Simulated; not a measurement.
**Sr3BiP (Pm-3m): scan of the energy under strain, by script**

A script is to give a scan of the energy under strain; the system is Sr3BiP (Pm-3m).

All numbers are computed with the Python package of the program. Level of theory: DFT r2SCAN, plane waves, PAW.

## Step 1: The system

Symmetry: Pm-3m, No. 221, cubic system. The conventional cell has a = 5.777 Å, b = 5.777 Å, c = 5.777 Å, α = 90.00°, β = 90.00°, γ = 90.00°. Sr (site symmetry 4/mmm) is surrounded by 2 P at 2.89 Å. Bi (site symmetry m-3m) has 12 Sr at 4.08 Å as nearest neighbours. Around P (site symmetry m-3m) lie 6 Sr at 2.89 Å.

The script holds or builds the structure itself.

## Step 2: Script

Contents of strain_sr3bip.py:

```python
# -*- coding: utf-8 -*-
"""A biaxial strain scan of Sr3BiP."""

import dft as az
import matplotlib.pyplot as plt
import numpy as np

vectors0 = np.array([
    [5.77675, 0.0, 0.0],
    [0.0, 5.77675, 0.0],
    [0.0, 0.0, 5.77675],
])
sites = [
    ("Sr", (0.0, 0.5, 0.5)),
    ("Sr", (0.5, 0.0, 0.5)),
    ("Sr", (0.5, 0.5, 0.0)),
    ("Bi", (0.0, 0.0, 0.0)),
    ("P", (0.5, 0.5, 0.5)),
]


def build(cell):
    crystal = az.Crystal(lattice=az.Lattice.of(cell))
    for symbol, position in sites:
        crystal = crystal.atom(symbol, position)
    return crystal


def main():
    # clamped ions: the fractional positions stay as typed
    values = np.linspace(-0.03, 0.03, 7)
    energies = []
    for d in values:
        strain = np.diag([d, d, 0])
        cell = vectors0 @ (np.eye(3) + strain)
        calc = (
            build(cell).calculation()
            .occupations(az.OccupationsMethod.METHFESSEL_PAXTON, width=0.1)
            .functional("r2scan")
            .basis(520)
            .kpoints(6, 6, 6)
            .stress()
        )
        report = calc.run().report
        energies.append(report["free_energy_ev"] / len(sites))
        s = report["stress_gpa"]
        print(f"d = {d:+.4f}  stress xx yy zz xy (GPa, compression positive): {s[0][0]:8.3f} {s[1][1]:8.3f} {s[2][2]:8.3f} {s[0][1]:8.3f}")
    energies = np.array(energies)

    for value, e in zip(values, energies):
        print(f"strain {value:7.3f}   E - Emin = {1000 * (e - energies.min()):9.3f} meV/atom")
    plt.figure(figsize=(4.5, 3))
    plt.plot(values, 1000 * (energies - energies.min()), "o-")
    plt.xlabel("strain")
    plt.ylabel("meV/atom")
    plt.tight_layout()
    plt.savefig("strain.png", dpi=100)
    curvature = 2 * np.polyfit(values, energies, 3)[1]
    volume = abs(np.linalg.det(vectors0)) / len(sites)
    print(f"d2E/dd2 over the volume: {curvature / volume * 160.21766:.1f} GPa")


if __name__ == "__main__":
    main()
```

## Step 3: What the engine is handed

The package turns the script's settings into the engine's input (first run):

```yaml
crystal:
  lattice:
    - [5.6034475, 0.0, 0.0]
    - [0.0, 5.6034475, 0.0]
    - [0.0, 0.0, 5.77675]
  atoms:
    - { symbol: Sr, position: [0.0, 0.5, 0.5] }
    - { symbol: Sr, position: [0.5, 0.0, 0.5] }
    - { symbol: Sr, position: [0.5, 0.5, 0.0] }
    - { symbol: Bi, position: [0.0, 0.0, 0.0] }
    - { symbol: P, position: [0.5, 0.5, 0.5] }
basis:
  ecutwfc: 520.0
kpoints:
  mp_grid:
    grid: [6, 6, 6]
hamiltonian:
  xc: r2scan
scf:
  occupations:
    method: methfessel_paxton
    width: 0.1
output:
  stress: true
```

## Step 4: Launch

On the command line:

```
python strain_sr3bip.py
```

Output:

```text
d = -0.0300  stress xx yy zz xy (GPa, compression positive):    2.826    2.826    0.018    0.000
d = -0.0200  stress xx yy zz xy (GPa, compression positive):    1.652    1.652   -0.113    0.000
d = -0.0100  stress xx yy zz xy (GPa, compression positive):    0.598    0.598   -0.234    0.000
d = +0.0000  stress xx yy zz xy (GPa, compression positive):   -0.347   -0.347   -0.347   -0.000
d = +0.0100  stress xx yy zz xy (GPa, compression positive):   -1.192   -1.192   -0.452    0.000
d = +0.0200  stress xx yy zz xy (GPa, compression positive):   -1.945   -1.945   -0.551    0.000
d = +0.0300  stress xx yy zz xy (GPa, compression positive):   -2.617   -2.617   -0.641    0.000
strain  -0.030   E - Emin =    16.289 meV/atom
strain  -0.020   E - Emin =     5.836 meV/atom
strain  -0.010   E - Emin =     0.553 meV/atom
strain   0.000   E - Emin =     0.000 meV/atom
strain   0.010   E - Emin =     3.765 meV/atom
strain   0.020   E - Emin =    11.475 meV/atom
strain   0.030   E - Emin =    22.764 meV/atom
d2E/dd2 over the volume: 180.4 GPa
```

Wall time 3.8 min (1 thread of Arm Neoverse V1, shared host); peak memory 1 GiB.

## Step 5: What changed from run to run

The engine's inputs for some of the other runs:

Run 2, against run 1:

```diff
@@ -3,2 +3,2 @@
-    - [5.6034475, 0.0, 0.0]
-    - [0.0, 5.6034475, 0.0]
+    - [5.661214999999999, 0.0, 0.0]
+    - [0.0, 5.661214999999999, 0.0]
```

Run 4, against run 1:

```diff
@@ -3,2 +3,2 @@
-    - [5.6034475, 0.0, 0.0]
-    - [0.0, 5.6034475, 0.0]
+    - [5.77675, 0.0, 0.0]
+    - [0.0, 5.77675, 0.0]
```

Run 7, against run 1:

```diff
@@ -3,2 +3,2 @@
-    - [5.6034475, 0.0, 0.0]
-    - [0.0, 5.6034475, 0.0]
+    - [5.9500525, 0.0, 0.0]
+    - [0.0, 5.9500525, 0.0]
```

## Step 6: What each run gave

The 7 runs, in the order started:

```
run  strain  energy from run 4 (meV/atom)  pressure (GPa)  SCF cycles  CPU time (s)
  1  -0.030                         16.29            1.89           7            34
  2  -0.020                          5.84            1.06           7            33
  3  -0.010                          0.55            0.32           7            33
  4   0.000                          0.00           -0.35           7            18
  5   0.010                          3.77           -0.95           7            34
  6   0.020                         11.47           -1.48           7            35
  7   0.030                         22.76           -1.96           7            35
```

Energies are free energies F = E - TS of the smeared occupations. 

## Step 7: Summary of results

| quantity | value |
| --- | --- |
| curvature under the strain | 180.4 GPa |
| runs compared | 7 |
| range of energy | 22.76 meV/atom |
| lowest point, strain | 0.000 |

In words: Against the unstrained cell the energy per atom changes by +16.29 meV at one end of the scan and +22.76 meV at the other, and its second derivative over the volume is 180.4 GPa. Notes:
- Cold and Methfessel-Paxton smearing aren't meant for a gap as narrow as their width.
- The curvature belongs to this strain pattern and to the cell's stress; it equals a single elastic constant only for simple patterns.
- Spin-orbit coupling, which matters for elements this heavy, is left out.
- The structure comes from a database of computed cells and needn't be a stable or known phase.
- The ions keep their fractional positions (clamped ions).
